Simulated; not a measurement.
**NaHF2: a line through a two-coordinate scan**

How does the energy of NaHF₂ (R-3m, No. 166; 4 atoms in the cell) vary with lattice constant c, at lattice constant a (and b) = 3.396 Å?

Computed with an electronic-structure code (DFT PBE+D3(BJ), scalar-relativistic, plane waves, PAW, unless a step's input says otherwise).

16 further runs of the same task are left out: 16 set aside as unsound or not needed.

## (1) The starting structure

Symmetry: R-3m, No. 166, trigonal system. Conventional cell: a = 3.477 Å, b = 3.477 Å, c = 13.816 Å, α = 90.00°, β = 90.00°, γ = 120.00°. Around Na (site symmetry -3m) lie 6 F at 2.32 Å. H (site symmetry -3m) is surrounded by 2 F at 1.14 Å. F (site symmetry 3m) is surrounded by 1 H at 1.14 Å.

Coordinates:

```cif
data_structure
_symmetry_space_group_name_H-M 'P 1'
_symmetry_Int_Tables_number 1
_cell_length_a 5.0239
_cell_length_b 5.0239
_cell_length_c 5.0239
_cell_angle_alpha 40.496
_cell_angle_beta 40.496
_cell_angle_gamma 40.496
_cell_volume 48.23
loop_
_atom_site_label
_atom_site_type_symbol
_atom_site_fract_x
_atom_site_fract_y
_atom_site_fract_z
_atom_site_occupancy
Na1 Na 0.00000 0.00000 0.00000 1
H1 H 0.50000 0.50000 0.50000 1
F1 F 0.41725 0.41725 0.41725 1
F2 F 0.58275 0.58275 0.58275 1
```

It is the result of an earlier relaxation at this level (volume 12.06 Å³/atom; gap on the mesh: 6.94 eV).

## (2) Plan of the line

The energy is mapped over the lattice constants a and c of the conventional cell.

The axes are (1) lattice constant a (and b): 7 values from 3.234 to 3.721 Å; (2) lattice constant c: 7 values from 10.83 to 16.80 Å.

Nothing else is relaxed (fractional coordinates fixed). Energies count from the relaxed crystal. Points are written as (first, second).

## (3) Point (3.396 Å, 10.83 Å)

Contents of input.yaml:

```yaml
crystal:
  lattice:
    - [1.6981, 0.9803984921, 3.6105333333]
    - [-1.6981, 0.9803984921, 3.6105333333]
    - [0.0, -1.9607969842, 3.6105333333]
  atoms:
    - { symbol: Na, position: [0.0, 0.0, 0.0] }
    - { symbol: H, position: [0.5, 0.5, 0.5] }
    - { symbol: F, position: [0.4172472278, 0.4172472278, 0.4172472278] }
    - { symbol: F, position: [0.5827527722, 0.5827527722, 0.5827527722] }
basis:
  ecutwfc: 520.0
kpoints:
  mp_grid: { grid: [9, 9, 9] }
hamiltonian:
  xc: pbe
  dispersion: d3bj
scf:
  occupations: { method: gaussian, width: 0.05 }
output:
  forces: true
  stress: true
  eigenvalues: true
```

Command:

```
dft run input.yaml --threads 1 --pin off --max-ram 2048MiB --backend cpu --events-out ev --progress --plain --runs-dir out
```

Log, cut to the lines that bear on the results:

```text
Warning: RAYON_NUM_THREADS=1 ignored (pool sized by the plan → 1); use --threads N
[...]
Pseudopotentials: kind: paw
Pseudopotential: Na, paw, valence charge 9, recommended cutoff 420 eV (normal), Na.paw
Pseudopotential: H, paw, valence charge 1, recommended cutoff 420 eV (normal), H.paw
Pseudopotential: F, paw, valence charge 7, recommended cutoff 420 eV (normal), F.paw
Functional definition: PBE
[...]
Crystal: 4 atoms, lattice volume = 36.065 Å³
Basis set: ecut = 520 eV, 985 PW (Γ), exchange–correlation on 64×64×64 points (8 copies of the dense FFT grid, shifted against one another)
Bands: 16, of which v1, the nominal top of the filled ones, is band 12 counted from 1 (11 counted from 0)
Symmetry: 12 space group operations
Space group: R-3m (ITA 166), of the structure as read, at distance tolerance 3.3e-5 Å
k-points: 85 of 729
[...]
SCF iter   1: F=—  HF=-3119.312958 eV  |F-HF|=—  |Δ(HF+E_count)|=         —  Δρ=9.42e-3  dr2=2.65e-2  ethr=1.77e-3  ⟨swp⟩=5.8  Hψ=7444  notcnv=0
[...]
SCF iter   6: F=-3119.315713 eV  HF=-3119.315713 eV  |F-HF|=7.09e-9  |Δ(HF+E_count)|=   1.08e-6  Δρ=1.15e-5  dr2=1.75e-8  ethr=4.17e-10  ⟨swp⟩=6.5  Hψ=6568  notcnv=0
[...]
SCF converged after 6 iterations
Free energy (F): -3119.315713 eV
[...]
E sigma→0 (E₀):  -3119.315713 eV
Fermi energy:    4.906243 eV
[...]
--- Forces (eV/Å), atoms counted from 1 ---
  atom   1  Na     0.00000000     0.00000000     0.00000000
  atom   2  H     -0.00000000    -0.00000000     0.00000000
  atom   3  F      0.00000000     0.00000000   -15.95725624
  atom   4  F     -0.00000000    -0.00000000    15.95725624
[...]
--- Stress (GPa, compression-positive) ---
       10.579884       0.000000       0.000000
        0.000000      10.579884      -0.000000
        0.000000      -0.000000     147.653749
  P = ⅓ Tr σ = 56.2712 GPa (562.712 kbar)
--- Band table (eV; the first three rows and the last of 85) ---
  k-point 0: bands = ["-45.6144", "-22.9389", "-18.6934", "-17.4962", "-17.4962", "-17.2267", "-6.3876", "-0.8158", "-0.8158", "0.1915", "0.1915", "1.6218", "8.1906", "16.8842", "19.0936", "19.6206"]
[...]
```

It took 8.8 s on 1 thread of Intel Xeon at 2.50GHz (Skylake/Cascade Lake), shared host; peak memory 0.37 GiB.

That is 874 meV/atom from the zero.

## (4) Point (3.396 Å, 13.82 Å)

input.yaml, as its differences from that of step 3:

```diff
@@ -2,5 +2,5 @@
   lattice:
-    - [1.6981, 0.9803984921, 3.6105333333]
-    - [-1.6981, 0.9803984921, 3.6105333333]
-    - [0.0, -1.9607969842, 3.6105333333]
+    - [1.6981, 0.9803984921, 4.6052678621]
+    - [-1.6981, 0.9803984921, 4.6052678621]
+    - [0.0, -1.9607969842, 4.6052678621]
   atoms:
```

Command:

```
dft run input.yaml --threads 1 --pin off --max-ram 2048MiB --backend cpu --events-out ev --progress --plain --runs-dir out
```

Log, cut to the lines that bear on the results:

```text
Warning: RAYON_NUM_THREADS=1 ignored (pool sized by the plan → 1); use --threads N
[...]
Pseudopotentials: kind: paw
Pseudopotential: Na, paw, valence charge 9, recommended cutoff 420 eV (normal), Na.paw
Pseudopotential: H, paw, valence charge 1, recommended cutoff 420 eV (normal), H.paw
Pseudopotential: F, paw, valence charge 7, recommended cutoff 420 eV (normal), F.paw
Functional definition: PBE
[...]
Crystal: 4 atoms, lattice volume = 46.002 Å³
Basis set: ecut = 520 eV, 1241 PW (Γ), FFT grids on a1−a3, a2−a3, a3, exchange–correlation on 54×54×80 points (8 copies of the dense FFT grid, shifted against one another)
Bands: 16, of which v1, the nominal top of the filled ones, is band 12 counted from 1 (11 counted from 0)
Symmetry: 12 space group operations
Space group: R-3m (ITA 166), of the structure as read, at distance tolerance 3.6e-5 Å
k-points: 85 of 729
[...]
SCF iter   6: F=-3122.800672 eV  HF=-3122.800672 eV  |F-HF|=2.06e-10  |Δ(HF+E_count)|=   3.11e-9  Δρ=1.52e-6  dr2=2.99e-10  ethr=4.71e-11  ⟨swp⟩=2.6  Hψ=4901  notcnv=0
[...]
SCF converged after 6 iterations
Free energy (F): -3122.800672 eV
[...]
E sigma→0 (E₀):  -3122.800672 eV
Fermi energy:    2.077348 eV
[...]
--- Forces (eV/Å), atoms counted from 1 ---
  atom   1  Na     0.00000000     0.00000000     0.00000000
  atom   2  H     -0.00000000     0.00000000    -0.00000000
  atom   3  F      0.00000000    -0.00000000     0.11055091
  atom   4  F     -0.00000000     0.00000000    -0.11055091
[...]
--- Stress (GPa, compression-positive) ---
        1.700492       0.000000       0.000000
        0.000000       1.700492       0.000000
        0.000000      -0.000000       0.845949
  P = ⅓ Tr σ = 1.4156 GPa (14.156 kbar)
--- Band table (eV; the first three rows and the last of 85) ---
  k-point 0: bands = ["-47.8948", "-21.9772", "-20.9514", "-19.7861", "-19.7861", "-19.5516", "-6.4608", "-1.9454", "-1.9454", "-1.7007", "-1.7007", "-1.6640", "5.6284", "11.9273", "13.1289", "15.9548"]
[...]
```

Run time: 8.2 s. Hardware: 1 thread of Intel Xeon at 2.50GHz (Skylake/Cascade Lake), shared host; peak memory 0.38 GiB.

That is 2.8 meV/atom from the zero.

## (5) Point (3.396 Å, 14.81 Å)

input.yaml, as its differences from that of step 4:

```diff
@@ -2,5 +2,5 @@
   lattice:
-    - [1.6981, 0.9803984921, 4.6052678621]
-    - [-1.6981, 0.9803984921, 4.6052678621]
-    - [0.0, -1.9607969842, 4.6052678621]
+    - [1.6981, 0.9803984921, 4.9368333333]
+    - [-1.6981, 0.9803984921, 4.9368333333]
+    - [0.0, -1.9607969842, 4.9368333333]
   atoms:
@@ -23 +23,5 @@
   eigenvalues: true
+  write_density: true
+  write_potential: true
+  elf: true
+  volumetric_format: npy
```

Command:

```
dft run input.yaml --threads 1 --pin off --max-ram 2048MiB --backend cpu --events-out ev --progress --plain --runs-dir out
```

Log:

```text
Warning: RAYON_NUM_THREADS=1 ignored (pool sized by the plan → 1); use --threads N
basis.fft_grid_basis auto: the FFT boxes are laid along the combinations [[1, -1, 0], [0, 1, 0], [0, -1, 1]] of the cell's own vectors, 3.396, 5.312 and 3.396 Å long. The dense box has 27×40×27 points. Along the cell's own vectors, as sized, it would have 40×40×40, 2.19 times as many. Of the 12 symmetry operations that the crystal satisfies within crystal.symmetry.tolerance (time reversal apart; of a slab, those that keep its plane) the dense box along the cell's own vectors carries 12, and the one as laid loses 8 of those. basis.fft_grid_basis: typed keeps the cell's own vectors: state it where this run's energies or levels are differenced outside the engine with another run's, or held beside a run that keeps those vectors. Those combinations have planes normal to reciprocal vector 3, as the cell's own vectors have. Each planar average written beside output.write_density, output.write_potential has a row for each plane of the box: 27. The volumetric files lie along those combinations, not along the cell's own vectors: a cube or XSF file states them, and fields.json those of NumPy files.
Engine: dft, x86_64-unknown-linux-gnu
Pseudopotentials: kind: paw
Pseudopotential: Na, paw, valence charge 9, recommended cutoff 420 eV (normal), Na.paw
Pseudopotential: H, paw, valence charge 1, recommended cutoff 420 eV (normal), H.paw
Pseudopotential: F, paw, valence charge 7, recommended cutoff 420 eV (normal), F.paw
Functional definition: PBE
  parameter kappa = 0.804
  parameter beta = 0.06672455060314922
  exchange = pbe_x(kappa = kappa, mu = beta*pi^2/3)
  correlation = pbe_c(beta = beta)
Crystal: 4 atoms, lattice volume = 49.313 Å³
Basis set: ecut = 520 eV, 1333 PW (Γ), FFT grids on a1−a2, a2, −a2+a3, exchange–correlation on 54×80×54 points (8 copies of the dense FFT grid, shifted against one another)
Bands: 16, of which v1, the nominal top of the filled ones, is band 12 counted from 1 (11 counted from 0)
Symmetry: 12 space group operations
Space group: R-3m (ITA 166), of the structure as read, at distance tolerance 3.7e-5 Å
k-points: 85 of 729
Non-local potential: Na, projectors of the file, l = 0: 3, l = 1: 2, l = 2: 1
Non-local potential: H, projectors of the file, l = 0: 2, l = 1: 1
Non-local potential: F, projectors of the file, l = 0: 2, l = 1: 2, l = 2: 1
PAW form: soft (Blöchl's): semilocal exchange-correlation on the pseudo side does not see the compensation charge
PAW one-centre angular grid: Na, 110 points (default); XC on 64 Gauss nodes
PAW one-centre angular grid: H, 110 points (default); XC on 64 Gauss nodes
PAW one-centre angular grid: F, 110 points (default); XC on 64 Gauss nodes
Initial density: superposition of atomic densities (neutral atoms: chi_scale 0, normalization atom), corrected by the library's trained network
Initial wavefunctions: pseudopotential atomic-orbital guess
Functional: x = pbe(κ = 0.804, μ = 0.2195149727645171), c = pbe(β = 0.06672455060314922)
SCF iter   1: F=—  HF=-3122.639038 eV  |F-HF|=—  |Δ(HF+E_count)|=         —  Δρ=9.44e-4  dr2=1.16e-4  ethr=1.77e-3  ⟨swp⟩=5.8  Hψ=7203  notcnv=0
preconditioner: auto → none  [insulator: Δε(μ)=6.671 eV  Ē_g=21.979 eV  σ=0.050 eV  W_gap=1.00  n_scr=14 (ndim 8)  ℏωp=24.8 eV  f_vac=0.250  D(μ)=0.00/eV (n_scr^D=0)  ε∞_Penn≈2.3]
SCF iter   2: F=—  HF=-3122.639329 eV  |F-HF|=—  |Δ(HF+E_count)|=   2.91e-4  Δρ=4.79e-4  dr2=2.36e-5  ethr=4.82e-7  ⟨swp⟩=2.1  Hψ=2942  notcnv=0
SCF iter   3: F=—  HF=-3122.639519 eV  |F-HF|=—  |Δ(HF+E_count)|=   1.89e-4  Δρ=1.16e-4  dr2=3.30e-6  ethr=9.83e-8  ⟨swp⟩=2.0  Hψ=2295  notcnv=0
SCF iter   4: F=—  HF=-3122.639519 eV  |F-HF|=—  |Δ(HF+E_count)|=   5.89e-7  Δρ=2.66e-5  dr2=2.17e-7  ethr=1.37e-8  ⟨swp⟩=2.4  Hψ=2144  notcnv=0
iter 5 did not close the SCF: its close was put off for the readings that it lacked (scf_convergence_deferred on its scf_iter line)
SCF iter   5: F=-3122.639519 eV  HF=-3122.639519 eV  |F-HF|=2.92e-8  |Δ(HF+E_count)|=   1.17e-7  Δρ=7.39e-6  dr2=8.15e-9  ethr=9.06e-10  ⟨swp⟩=2.0  Hψ=1895  notcnv=0
SCF iter   6: F=-3122.639519 eV  HF=-3122.639519 eV  |F-HF|=1.48e-9  |Δ(HF+E_count)|=   2.99e-8  Δρ=1.45e-6  dr2=4.08e-10  ethr=3.40e-11  ⟨swp⟩=4.6  Hψ=6931  notcnv=0
SCF 1 converged in 6 iterations: F = -3122.639519 eV  dr2 = 4.08e-10
SCF converged after 6 iterations
Free energy (F): -3122.639519 eV
Harris-Foulkes:  -3122.639519 eV  (|F-HF|=1.48e-9)
Internal energy: -3122.639519 eV  (E = F + TS)
E sigma→0 (E₀):  -3122.639519 eV
Fermi energy:    1.441233 eV
--- Per-component energies (eV) ---
  E_band       = -342.919375
  E_kinetic    = 545.284322
  E_local      = -2694.127418  (includes V_loc(G=0)·N_el)
  E_nonlocal   = 263.496755
  E_hartree    = 990.429139
  E_xc         = -207.574605
  E_vxc        = -266.217940  (∫ρ·V_xc dr)
  E_paw        = -664.524324  (= ΣΔE_a)
  E_vpaw       = -172.214184  (= ΣTr[D̂ρ^β])
  E_aug_tail   = 0.001114  (compensation charges beyond the density's cutoff)
  E_ewald      = -1355.303227
  E_disp       = -0.321275  (pairwise vdW)
  E_smearing   = -0.000000  (= −TS)
  E_closure    = 0.000000  (closes the sum)
  Σ components = -3122.639519   (vs F -3122.639519, Δ=0.00e0)
--- Forces (eV/Å), atoms counted from 1 ---
  atom   1  Na     0.00000000     0.00000000    -0.00000000
  atom   2  H     -0.00000000     0.00000000    -0.00000000
  atom   3  F      0.00000000    -0.00000000     1.52317175
  atom   4  F     -0.00000000     0.00000000    -1.52317175
  max |Σ_I F_I| component: 4.44e-16 eV/Å
--- Stress (GPa, compression-positive) ---
        0.519673       0.000000      -0.000000
        0.000000       0.519673      -0.000000
       -0.000000      -0.000000     -15.033184
  P = ⅓ Tr σ = -4.6646 GPa (-46.646 kbar)
--- Band table (eV; the first three rows and the last of 85) ---
  k-point 0: bands = ["-48.5478", "-21.9436", "-21.3734", "-20.4431", "-20.4431", "-20.1738", "-6.3787", "-2.2908", "-2.2136", "-2.2136", "-2.0621", "-2.0621", "4.7791", "10.8299", "11.5688", "13.3802"]
  k-point 1: bands = ["-48.5471", "-21.9503", "-21.3465", "-20.4454", "-20.4313", "-20.1975", "-6.3359", "-2.3941", "-2.3094", "-2.2356", "-2.0967", "-2.0751", "5.1114", "10.9256", "11.7663", "13.2879"]
  k-point 2: bands = ["-48.5455", "-21.9667", "-21.2731", "-20.4514", "-20.4046", "-20.2604", "-6.2258", "-2.7528", "-2.3989", "-2.2907", "-2.1989", "-2.1080", "5.9864", "11.1540", "12.3073", "12.9220"]
  k-point 84: bands = ["-48.5471", "-21.9720", "-21.2544", "-20.4454", "-20.4093", "-20.3115", "-5.8668", "-3.1180", "-2.4640", "-2.3871", "-1.9786", "-1.9136", "6.8227", "7.7209", "12.4084", "15.7962"]
```

It took 13 s on 1 thread of Intel Xeon at 2.50GHz (Skylake/Cascade Lake), shared host; peak memory 0.39 GiB.

Axes a, b and c in the maps are those of this run's conventional cell (a, b, c = 3.396, 3.396, 14.810 Å).

Density in a lattice plane of the grid's cell (edges 3.40 and 14.81 Å, at 0.000 of the third edge), which holds Na and H and F.

Ten even steps from '0' (0.01 e/Å³) to '9' (20.72 e/Å³):
```
000000
000000
000000
000000
000000
000000
000000
400000
200000
000000
200000
400000
000000
000000
000000
000000
000000
000000
000000
910001
```
Columns run along the first of these edges and rows up along the second, over one cell in 6 and 20 even steps from the bottom left corner. Atoms in the plane (fractional): Na at (0.00, 0.00), H at (0.00, 0.50), F at (0.00, 0.42), F at (0.00, 0.58).

ELF in the same plane.

Ten even steps from '0' (0.00) to '9' (0.83):
```
511511
004640
000000
001210
004740
000000
630003
793039
983038
930003
983038
793039
630003
000000
004740
001210
000000
004640
511511
170007
```
Columns run along the first of these edges and rows up along the second, over one cell in 6 and 20 even steps from the bottom left corner. Atoms in the plane (fractional): Na at (0.00, 0.00), H at (0.00, 0.50), F at (0.00, 0.42), F at (0.00, 0.58).

Both are smooth fields of the valence electrons: close to the nuclei they are not physical.

The highest ELF values outside the cores: 0.84 in the shell around F, 0.6 Å from F; 0.80 on the H–F line, 0.6 Å from H; 0.79 at H.

Energy on the map's scale: 43 meV/atom.

(Continued in part 2 of 2.)
